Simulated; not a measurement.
# CdTe: energy over volume and cell shape, part 2 of 2

A grid of calculations on CdTe (F-43m, No. 216; 2 atoms in the cell), to see where the energy is lowest and how it rises around there.

DFT PBE, scalar-relativistic, plane waves, PAW. The steps go on from the part before.

## Step 7: The run at (36.22 Å³, 0.913)

The COD entry's cell or inner coordinates are ideal or old and differ from later refinements, so a difference from it is no clean test against experiment.

File input.yaml:

```yaml
crystal:
  lattice:
    - [0.0, 3.1138869009, 3.4106099681]
    - [3.4106099681, 0.0, 3.4106099681]
    - [3.4106099681, 3.1138869009, 0.0]
  atoms:
    - { symbol: Cd, position: [0.0, 0.0, 0.0] }
    - { symbol: Te, position: [0.75, 0.75, 0.75] }
basis:
  ecutwfc: 420
kpoints:
  mp_grid: { grid: [10, 10, 10] }
hamiltonian:
  xc: pbe
scf:
  occupations: { method: gaussian, width: 0.05 }
output:
  forces: true
  stress: true
  eigenvalues: true
```

The run is started by

```bash
$ dft run input.yaml --threads 1 --pin off --max-ram 2048MiB --backend cpu --events-out ev --progress --plain --runs-dir out
```

Standard output:

```text
[... 31 lines left out ...]
SCF 1 converged in 6 iterations: F = -15235.321081 eV  dr2 = 7.13e-9
SCF converged after 6 iterations
Free energy (F): -15235.321081 eV
Harris-Foulkes:  -15235.321081 eV  (|F-HF|=3.28e-8)
Internal energy: -15235.321081 eV  (E = F + TS)
E sigma→0 (E₀):  -15235.321081 eV
Fermi energy:    6.957981 eV
--- Per-component energies (eV) ---
  E_band       = -814.885663
  E_kinetic    = 684.498962
  E_local      = -5545.360093  (includes V_loc(G=0)·N_el)
  E_nonlocal   = -276.739963
  E_hartree    = 2784.280800
  E_xc         = -300.418187
  E_vxc        = -324.929226  (∫ρ·V_xc dr)
  E_paw        = -8746.050073  (= ΣΔE_a)
  E_vpaw       = -920.919593  (= ΣTr[D̂ρ^β])
  E_aug_tail   = -0.000164  (compensation charges beyond the density's cutoff)
  E_ewald      = -3835.532363
  E_smearing   = -0.000000  (= −TS)
  E_closure    = 0.000000  (closes the sum)
  Σ components = -15235.321081   (vs F -15235.321081, Δ=0.00e0)
--- Forces (eV/Å), atoms counted from 1 ---
  atom   1  Cd    -0.00000000    -0.00000000     0.00000000
  atom   2  Te     0.00000000     0.00000000    -0.00000000
  max |Σ_I F_I| component: 8.15e-17 eV/Å
--- Stress (GPa, compression-positive) ---
       -0.523005      -0.000000       0.000000
       -0.000000       0.741567      -0.000000
        0.000000      -0.000000      -0.523005
  P = ⅓ Tr σ = -0.1015 GPa (-1.015 kbar)
--- Band table (eV; the first three rows and the last of 102) ---
  k-point 0: bands = ["-95.3749", "-56.4483", "-56.4315", "-56.4315", "-29.2877", "-29.2813", "-29.2733", "-29.2733", "-29.2634", "-4.2186", "-1.4785", "-1.4785", "-1.4608", "-1.2650", "-1.2547", "6.5184", "6.5184", "6.7547", "7.1612", "11.2791", "11.3107", "11.3107"]
  k-point 1: bands = ["-95.3749", "-56.4483", "-56.4316", "-56.4316", "-29.2877", "-29.2813", "-29.2733", "-29.2733", "-29.2634", "-4.1854", "-1.4726", "-1.4649", "-1.4428", "-1.2646", "-1.2554", "5.6924", "6.4277", "6.6167", "7.8925", "11.1573", "11.4245", "11.4836"]
  k-point 2: bands = ["-95.3749", "-56.4483", "-56.4316", "-56.4316", "-29.2877", "-29.2813", "-29.2733", "-29.2732", "-29.2634", "-4.0981", "-1.4585", "-1.4467", "-1.3653", "-1.2623", "-1.2549", "4.5733", "6.2106", "6.4559", "8.4058", "11.3145", "11.6264", "11.8982"]
  k-point 101: bands = ["-95.3749", "-56.4483", "-56.4316", "-56.4316", "-29.2881", "-29.2809", "-29.2727", "-29.2727", "-29.2635", "-3.7520", "-1.3567", "-1.3418", "-1.3418", "-1.2284", "-0.7587", "2.8872", "4.7255", "4.7255", "8.8480", "9.1808", "15.4155", "15.4155"]
```

Wall time 12 s (1 thread of Arm Neoverse V2, shared host); peak memory 0.44 GiB.

Energy on the map's scale: 9 meV/atom.

## Step 8: The run at (36.22 Å³, 1.095)

Edit input.yaml of step 7 so:

```diff
@@ -2,5 +2,5 @@
   lattice:
-    - [0.0, 3.1138869009, 3.4106099681]
-    - [3.4106099681, 0.0, 3.4106099681]
-    - [3.4106099681, 3.1138869009, 0.0]
+    - [0.0, 3.5156937856, 3.2097998591]
+    - [3.2097998591, 0.0, 3.2097998591]
+    - [3.2097998591, 3.5156937856, 0.0]
   atoms:
```

The run is started by

```bash
$ dft run input.yaml --threads 1 --pin off --max-ram 2048MiB --backend cpu --events-out ev --progress --plain --runs-dir out
```

Standard output:

```text
[... 31 lines left out ...]
SCF 1 converged in 6 iterations: F = -15235.316517 eV  dr2 = 9.12e-9
SCF converged after 6 iterations
Free energy (F): -15235.316517 eV
Harris-Foulkes:  -15235.316517 eV  (|F-HF|=4.09e-8)
Internal energy: -15235.316517 eV  (E = F + TS)
E sigma→0 (E₀):  -15235.316517 eV
Fermi energy:    6.933509 eV
--- Per-component energies (eV) ---
  E_band       = -814.870240
  E_kinetic    = 684.504576
  E_local      = -5545.419655  (includes V_loc(G=0)·N_el)
  E_nonlocal   = -276.740489
  E_hartree    = 2784.315388
  E_xc         = -300.419396
  E_vxc        = -324.930595  (∫ρ·V_xc dr)
  E_paw        = -8746.048654  (= ΣΔE_a)
  E_vpaw       = -920.917540  (= ΣTr[D̂ρ^β])
  E_aug_tail   = -0.000171  (compensation charges beyond the density's cutoff)
  E_ewald      = -3835.508116
  E_smearing   = -0.000000  (= −TS)
  E_closure    = 0.000000  (closes the sum)
  Σ components = -15235.316517   (vs F -15235.316517, Δ=0.00e0)
--- Forces (eV/Å), atoms counted from 1 ---
  atom   1  Cd    -0.00000000    -0.00000000     0.00000000
  atom   2  Te     0.00000000     0.00000000    -0.00000000
  max |Σ_I F_I| component: 1.14e-16 eV/Å
--- Stress (GPa, compression-positive) ---
        0.495240       0.000000       0.000000
       -0.000000      -1.266465       0.000000
        0.000000      -0.000000       0.495240
  P = ⅓ Tr σ = -0.0920 GPa (-0.920 kbar)
--- Band table (eV; the first three rows and the last of 102) ---
  k-point 0: bands = ["-95.3759", "-56.4437", "-56.4437", "-56.4269", "-29.2816", "-29.2816", "-29.2810", "-29.2652", "-29.2598", "-4.2181", "-1.4889", "-1.4657", "-1.4657", "-1.2636", "-1.2573", "6.3770", "6.7092", "6.7092", "7.1541", "11.2889", "11.2889", "11.3215"]
  k-point 1: bands = ["-95.3759", "-56.4437", "-56.4437", "-56.4269", "-29.2816", "-29.2816", "-29.2810", "-29.2651", "-29.2598", "-4.1848", "-1.4789", "-1.4597", "-1.4443", "-1.2625", "-1.2586", "5.6796", "6.4152", "6.6440", "7.8866", "11.1474", "11.4256", "11.4939"]
  k-point 2: bands = ["-95.3759", "-56.4437", "-56.4437", "-56.4269", "-29.2816", "-29.2816", "-29.2809", "-29.2651", "-29.2598", "-4.0974", "-1.4620", "-1.4447", "-1.3668", "-1.2613", "-1.2567", "4.5701", "6.1871", "6.4873", "8.3979", "11.2677", "11.7411", "11.8382"]
  k-point 101: bands = ["-95.3759", "-56.4437", "-56.4437", "-56.4269", "-29.2814", "-29.2814", "-29.2810", "-29.2655", "-29.2596", "-3.7959", "-1.3396", "-1.3396", "-1.3231", "-1.2410", "-0.9299", "2.3468", "5.2119", "5.2119", "9.5884", "9.7191", "14.6484", "15.4050"]
```

It took 12 s on 1 thread of Arm Neoverse V2, shared host; peak memory 0.44 GiB.

On the map this point reads 11 meV/atom.

## Step 9: Point (38.40 Å³, 1.200)

Edit input.yaml of step 8 so:

```diff
@@ -2,5 +2,5 @@
   lattice:
-    - [0.0, 3.5156937856, 3.2097998591]
-    - [3.2097998591, 0.0, 3.2097998591]
-    - [3.2097998591, 3.5156937856, 0.0]
+    - [0.0, 3.8087505391, 3.1750171216]
+    - [3.1750171216, 0.0, 3.1750171216]
+    - [3.1750171216, 3.8087505391, 0.0]
   atoms:
```

The run is started by

```bash
$ dft run input.yaml --threads 1 --pin off --max-ram 2048MiB --backend cpu --events-out ev --progress --plain --runs-dir out
```

Standard output:

```text
Warning: RAYON_NUM_THREADS=1 ignored (pool sized by the plan → 1); use --threads N
[... 9 set-up lines as earlier in the session ...]
Crystal: 2 atoms, lattice volume = 76.790 Å³
Basis set: ecut = 420 eV, 1533 PW (Γ), exchange–correlation on 72×64×72 points (8 copies of the dense FFT grid, shifted against one another)
Bands: 22, of which v1, the nominal top of the filled ones, is band 18 counted from 1 (17 counted from 0)
[... 1 set-up line as earlier in the session ...]
Space group: I-4m2 (ITA 119), of the structure as read, at distance tolerance 4.3e-5 Å
k-points: 102 of 1000 (time reversal used)
[... 8 set-up lines as earlier in the session ...]
SCF iter   1: F=—  HF=-15235.203182 eV  |F-HF|=—  |Δ(HF+E_count)|=         —  Δρ=1.27e-3  dr2=3.16e-3  ethr=1.77e-3  ⟨swp⟩=6.1  Hψ=10622  notcnv=0
preconditioner: auto → none  [insulator: Δε(μ)=0.808 eV  Ē_g=10.882 eV  σ=0.050 eV  W_gap=0.71  n_scr=14 (ndim 8)  ℏωp=18.0 eV  f_vac=0.212  D(μ)=0.09/eV (n_scr^D=0)  ε∞_Penn≈3.7]
SCF iter   2: F=—  HF=-15235.202991 eV  |F-HF|=—  |Δ(HF+E_count)|=   1.91e-4  Δρ=4.91e-4  dr2=2.29e-4  ethr=8.78e-6  ⟨swp⟩=2.0  Hψ=4297  notcnv=0
SCF iter   3: F=—  HF=-15235.203130 eV  |F-HF|=—  |Δ(HF+E_count)|=   1.39e-4  Δρ=2.06e-4  dr2=3.95e-5  ethr=6.35e-7  ⟨swp⟩=2.0  Hψ=3061  notcnv=0
SCF iter   4: F=—  HF=-15235.203193 eV  |F-HF|=—  |Δ(HF+E_count)|=   6.29e-5  Δρ=1.05e-4  dr2=1.10e-5  ethr=1.10e-7  ⟨swp⟩=2.0  Hψ=3143  notcnv=0
SCF iter   5: F=—  HF=-15235.203214 eV  |F-HF|=—  |Δ(HF+E_count)|=   2.09e-5  Δρ=2.55e-5  dr2=6.22e-7  ethr=3.07e-8  ⟨swp⟩=2.0  Hψ=3163  notcnv=0
SCF iter   6: F=-15235.203216 eV  HF=-15235.203216 eV  |F-HF|=6.90e-8  |Δ(HF+E_count)|=   2.45e-6  Δρ=4.62e-6  dr2=1.70e-8  ethr=2.78e-10  ⟨swp⟩=7.1  Hψ=10249  notcnv=0
SCF 1 converged in 6 iterations: F = -15235.203216 eV  dr2 = 1.70e-8
SCF converged after 6 iterations
Free energy (F): -15235.203216 eV
Harris-Foulkes:  -15235.203216 eV  (|F-HF|=6.90e-8)
Internal energy: -15235.203118 eV  (E = F + TS)
E sigma→0 (E₀):  -15235.203167 eV
Entropy (-TS):   -0.000098 eV (-0.049 meV/atom)
Fermi energy:    6.122545 eV
--- Per-component energies (eV) ---
  E_band       = -836.901398
  E_kinetic    = 683.399723
  E_local      = -5643.380935  (includes V_loc(G=0)·N_el)
  E_nonlocal   = -276.699272
  E_hartree    = 2822.492819
  E_xc         = -299.684360
  E_vxc        = -323.907687  (∫ρ·V_xc dr)
  E_paw        = -8746.226219  (= ΣΔE_a)
  E_vpaw       = -921.301745  (= ΣTr[D̂ρ^β])
  E_aug_tail   = -0.000178  (compensation charges beyond the density's cutoff)
  E_ewald      = -3775.104697
  E_smearing   = -0.000098  (= −TS)
  E_closure    = -0.000000  (closes the sum)
  Σ components = -15235.203216   (vs F -15235.203216, Δ=0.00e0)
--- Forces (eV/Å), atoms counted from 1 ---
  atom   1  Cd    -0.00000000     0.00000000     0.00000000
  atom   2  Te     0.00000000     0.00000000     0.00000000
  max |Σ_I F_I| component: 1.01e-16 eV/Å
--- Stress (GPa, compression-positive) ---
       -0.680058       0.000000      -0.000000
        0.000000      -4.812475       0.000000
       -0.000000       0.000000      -0.680058
  P = ⅓ Tr σ = -2.0575 GPa (-20.575 kbar)
--- Band table (eV; the first three rows and the last of 102) ---
  k-point 0: bands = ["-96.0364", "-57.1097", "-57.1097", "-57.0757", "-29.9077", "-29.9007", "-29.9007", "-29.8679", "-29.8646", "-4.6478", "-2.1028", "-2.0537", "-2.0537", "-1.9040", "-1.9008", "5.3757", "6.0861", "6.0861", "6.1210", "10.6572", "10.6572", "10.7471"]
  k-point 1: bands = ["-96.0364", "-57.1097", "-57.1097", "-57.0757", "-29.9077", "-29.9007", "-29.9007", "-29.8679", "-29.8646", "-4.6176", "-2.0928", "-2.0492", "-2.0393", "-1.9057", "-1.8973", "4.8458", "5.6033", "6.0430", "6.9189", "10.3755", "10.7852", "10.9704"]
  k-point 2: bands = ["-96.0364", "-57.1097", "-57.1097", "-57.0757", "-29.9077", "-29.9007", "-29.9007", "-29.8678", "-29.8646", "-4.5382", "-2.0744", "-2.0378", "-1.9884", "-1.9096", "-1.8818", "3.8946", "5.3444", "5.9386", "7.4415", "10.2671", "11.1014", "11.3234"]
  k-point 101: bands = ["-96.0364", "-57.1097", "-57.1097", "-57.0757", "-29.9077", "-29.9006", "-29.9006", "-29.8681", "-29.8645", "-4.3064", "-1.9633", "-1.9633", "-1.9356", "-1.8959", "-1.7020", "1.6813", "4.9109", "4.9109", "9.1871", "9.3170", "13.2073", "14.2974"]
```

It took 13 s on 1 thread of Arm Neoverse V2, shared host; peak memory 0.45 GiB.

Energy on the map's scale: 68 meV/atom.

## Step 10: Point (38.40 Å³, 0.834)

Edit input.yaml of step 9 so:

```diff
@@ -2,5 +2,5 @@
   lattice:
-    - [0.0, 3.8087505391, 3.1750171216]
-    - [3.1750171216, 0.0, 3.1750171216]
-    - [3.1750171216, 3.8087505391, 0.0]
+    - [0.0, 2.9881107822, 3.5845858711]
+    - [3.5845858711, 0.0, 3.5845858711]
+    - [3.5845858711, 2.9881107822, 0.0]
   atoms:
```

The run is started by

```bash
$ dft run input.yaml --threads 1 --pin off --max-ram 2048MiB --backend cpu --events-out ev --progress --plain --runs-dir out
```

Standard output:

```text
[... 31 lines left out ...]
SCF 1 converged in 6 iterations: F = -15235.237039 eV  dr2 = 3.41e-9
SCF converged after 6 iterations
Free energy (F): -15235.237039 eV
Harris-Foulkes:  -15235.237039 eV  (|F-HF|=1.35e-8)
Internal energy: -15235.237009 eV  (E = F + TS)
E sigma→0 (E₀):  -15235.237024 eV
Entropy (-TS):   -0.000030 eV (-0.015 meV/atom)
Fermi energy:    6.132298 eV
--- Per-component energies (eV) ---
  E_band       = -837.002611
  E_kinetic    = 683.358186
  E_local      = -5642.931251  (includes V_loc(G=0)·N_el)
  E_nonlocal   = -276.689875
  E_hartree    = 2822.240856
  E_xc         = -299.674239
  E_vxc        = -323.896258  (∫ρ·V_xc dr)
  E_paw        = -8746.243116  (= ΣΔE_a)
  E_vpaw       = -921.326812  (= ΣTr[D̂ρ^β])
  E_aug_tail   = -0.000167  (compensation charges beyond the density's cutoff)
  E_ewald      = -3775.297403
  E_smearing   = -0.000030  (= −TS)
  E_closure    = 0.000000  (closes the sum)
  Σ components = -15235.237039   (vs F -15235.237039, Δ=0.00e0)
--- Forces (eV/Å), atoms counted from 1 ---
  atom   1  Cd    -0.00000000    -0.00000000     0.00000000
  atom   2  Te     0.00000000     0.00000000     0.00000000
  max |Σ_I F_I| component: 5.55e-17 eV/Å
--- Stress (GPa, compression-positive) ---
       -2.938998       0.000000       0.000000
       -0.000000      -0.514653      -0.000000
        0.000000      -0.000000      -2.938998
  P = ⅓ Tr σ = -2.1309 GPa (-21.309 kbar)
--- Band table (eV; the first three rows and the last of 102) ---
  k-point 0: bands = ["-96.0296", "-57.1138", "-57.0806", "-57.0806", "-29.9196", "-29.9148", "-29.8940", "-29.8940", "-29.8828", "-4.6510", "-2.0741", "-2.0741", "-2.0446", "-1.9039", "-1.8925", "5.7127", "5.7127", "6.0924", "6.1722", "10.6301", "10.7204", "10.7204"]
  k-point 1: bands = ["-96.0296", "-57.1138", "-57.0806", "-57.0806", "-29.9196", "-29.9148", "-29.8940", "-29.8940", "-29.8828", "-4.6212", "-2.0698", "-2.0614", "-2.0323", "-1.9028", "-1.8920", "4.9268", "5.6250", "5.9288", "6.9560", "10.4089", "10.7970", "10.9148"]
  k-point 2: bands = ["-96.0296", "-57.1138", "-57.0806", "-57.0806", "-29.9196", "-29.9148", "-29.8939", "-29.8939", "-29.8828", "-4.5432", "-2.0594", "-2.0418", "-1.9801", "-1.8986", "-1.8855", "3.9179", "5.4137", "5.8129", "7.4957", "10.3729", "10.8888", "11.3816"]
  k-point 101: bands = ["-96.0296", "-57.1138", "-57.0806", "-57.0806", "-29.9199", "-29.9144", "-29.8935", "-29.8935", "-29.8830", "-4.2313", "-1.9878", "-1.9661", "-1.9661", "-1.8630", "-1.4140", "2.6779", "3.9989", "3.9989", "7.6871", "8.4840", "14.3504", "14.3504"]
```

Wall time 12 s (1 thread of Arm Neoverse V2, shared host); peak memory 0.45 GiB.

On the map this point reads 51 meV/atom.

## Step 11: The run at (38.40 Å³, 0.913)

Edit input.yaml of step 10 so:

```diff
@@ -2,5 +2,5 @@
   lattice:
-    - [0.0, 2.9881107822, 3.5845858711]
-    - [3.5845858711, 0.0, 3.5845858711]
-    - [3.5845858711, 2.9881107822, 0.0]
+    - [0.0, 3.1749635395, 3.477506615]
+    - [3.477506615, 0.0, 3.477506615]
+    - [3.477506615, 3.1749635395, 0.0]
   atoms:
```

The run is started by

```bash
$ dft run input.yaml --threads 1 --pin off --max-ram 2048MiB --backend cpu --events-out ev --progress --plain --runs-dir out
```

Standard output:

```text
[... 31 lines left out ...]
SCF 1 converged in 6 iterations: F = -15235.293105 eV  dr2 = 4.45e-9
SCF converged after 6 iterations
Free energy (F): -15235.293105 eV
Harris-Foulkes:  -15235.293105 eV  (|F-HF|=2.20e-8)
Internal energy: -15235.293105 eV  (E = F + TS)
E sigma→0 (E₀):  -15235.293105 eV
Entropy (-TS):   -0.000000 eV (-0.000 meV/atom)
Fermi energy:    6.131679 eV
--- Per-component energies (eV) ---
  E_band       = -837.226698
  E_kinetic    = 683.516887
  E_local      = -5669.972401  (includes V_loc(G=0)·N_el)
  E_nonlocal   = -276.708733
  E_hartree    = 2835.626640
  E_xc         = -299.803033
  E_vxc        = -324.075007  (∫ρ·V_xc dr)
  E_paw        = -8746.203900  (= ΣΔE_a)
  E_vpaw       = -921.242735  (= ΣTr[D̂ρ^β])
  E_aug_tail   = -0.000176  (compensation charges beyond the density's cutoff)
  E_ewald      = -3761.748390
  E_smearing   = -0.000000  (= −TS)
  E_closure    = -0.000000  (closes the sum)
  Σ components = -15235.293105   (vs F -15235.293105, Δ=0.00e0)
--- Forces (eV/Å), atoms counted from 1 ---
  atom   1  Cd    -0.00000000     0.00000000    -0.00000000
  atom   2  Te    -0.00000000    -0.00000000     0.00000000
  max |Σ_I F_I| component: 5.03e-17 eV/Å
--- Stress (GPa, compression-positive) ---
       -2.321577       0.000000      -0.000000
        0.000000      -0.936106      -0.000000
       -0.000000      -0.000000      -2.321577
  P = ⅓ Tr σ = -1.8598 GPa (-18.598 kbar)
--- Band table (eV; the first three rows and the last of 102) ---
  k-point 0: bands = ["-96.0182", "-57.0916", "-57.0745", "-57.0745", "-29.9274", "-29.9227", "-29.9136", "-29.9136", "-29.9054", "-4.6806", "-2.0747", "-2.0747", "-2.0576", "-1.8936", "-1.8886", "5.7846", "5.7846", "6.0084", "6.2550", "10.5493", "10.5908", "10.5908"]
  k-point 1: bands = ["-96.0182", "-57.0916", "-57.0745", "-57.0745", "-29.9274", "-29.9227", "-29.9136", "-29.9136", "-29.9054", "-4.6519", "-2.0699", "-2.0623", "-2.0414", "-1.8932", "-1.8891", "4.9662", "5.7043", "5.8812", "7.0032", "10.4266", "10.6953", "10.7430"]
  k-point 2: bands = ["-96.0182", "-57.0916", "-57.0745", "-57.0745", "-29.9274", "-29.9227", "-29.9136", "-29.9135", "-29.9054", "-4.5767", "-2.0580", "-2.0468", "-1.9719", "-1.8912", "-1.8879", "3.9267", "5.5108", "5.7396", "7.5337", "10.5382", "10.8853", "11.1169"]
  k-point 101: bands = ["-96.0182", "-57.0917", "-57.0745", "-57.0745", "-29.9277", "-29.9224", "-29.9132", "-29.9132", "-29.9055", "-4.2779", "-1.9688", "-1.9617", "-1.9617", "-1.8629", "-1.4587", "2.3791", "4.1721", "4.1721", "8.1010", "8.5701", "14.3827", "14.3827"]
```

Run time: 13 s. Hardware: 1 thread of Arm Neoverse V2, shared host; peak memory 0.45 GiB.

Energy on the map's scale: 23 meV/atom.

## Step 12: All points together

25 points were computed. Energies in meV/atom, from the relaxed crystal:

```
c/a of the conventional cell ↓, volume per atom (Å³) →  31.88  34.05  36.22  38.40  40.57
                                                 1.200    110     61     51     68    104
                                                 1.095     81     26     11     25     59
                                                 1.000     74     16      0     13     46
                                                 0.913     79     24      9     23     57
                                                 0.834     90     42     33     51     88
```

The band gap on the k-mesh (eV) at each point:

| c/a of the conventional cell ↓, volume per atom (Å³) → | 31.88 | 34.05 | 36.22 | 38.40 | 40.57 |
| --- | --- | --- | --- | --- | --- |
| 1.200 | 0.54 | 0.35 | 0.18 | 0.00 | 0.00 |
| 1.095 | 0.82 | 0.62 | 0.45 | 0.28 | 0.14 |
| 1.000 | 0.97 | 0.77 | 0.59 | 0.42 | 0.27 |
| 0.913 | 0.78 | 0.58 | 0.41 | 0.25 | 0.10 |
| 0.834 | 0.61 | 0.42 | 0.24 | 0.08 | 0.06 |

## Step 13: Summary of results

This closing draws on all 2 parts.

```
                                                                                              quantity                                                                                             value
                                                                                          lowest point                                                                     (36.22 Å³, 1.000), 0 meV/atom
                                                                                highest computed point                                                  (31.88 Å³, 1.200), 110 meV/atom above the lowest
                                                                           band gap on the k-mesh (eV)                  0.00 at (38.40 Å³, 1.200) to 0.97 at (31.88 Å³, 1.000); 0.59 at the lowest point
                                                                                   time for all points                                                                  4.5 min on 1 thread, shared host
step 5, run with xc revpbe, chi_scale 0.0, lower_state_search light, ecutwfc left out (against step 4)  converged; the pressure goes from -0.5 to 0.7 GPa; the gap on the mesh goes from 0.24 to 0.35 eV
```

What this shows: The lowest computed point is at (36.22 Å³, 1.000), which is the relaxed crystal itself. No other kind of well shows on this grid. The highest computed point, (31.88 Å³, 1.200), lies 110 meV/atom above the lowest. Round the minimum the two coordinates are nearly uncoupled. The gap closes in part of the range. Spin-orbit coupling is left out, which matters for the bands of Te.

The gaps are Kohn-Sham values of a semilocal functional, not quasiparticle or optical gaps. Such gaps usually fall short of the measured ones; spin-orbit coupling, left out here, narrows gaps with Te, so the two errors partly cancel. Counted by bands, a gap of 0.03 eV stays open on the mesh in one run that reads as metallic: the smearing reaches across it.
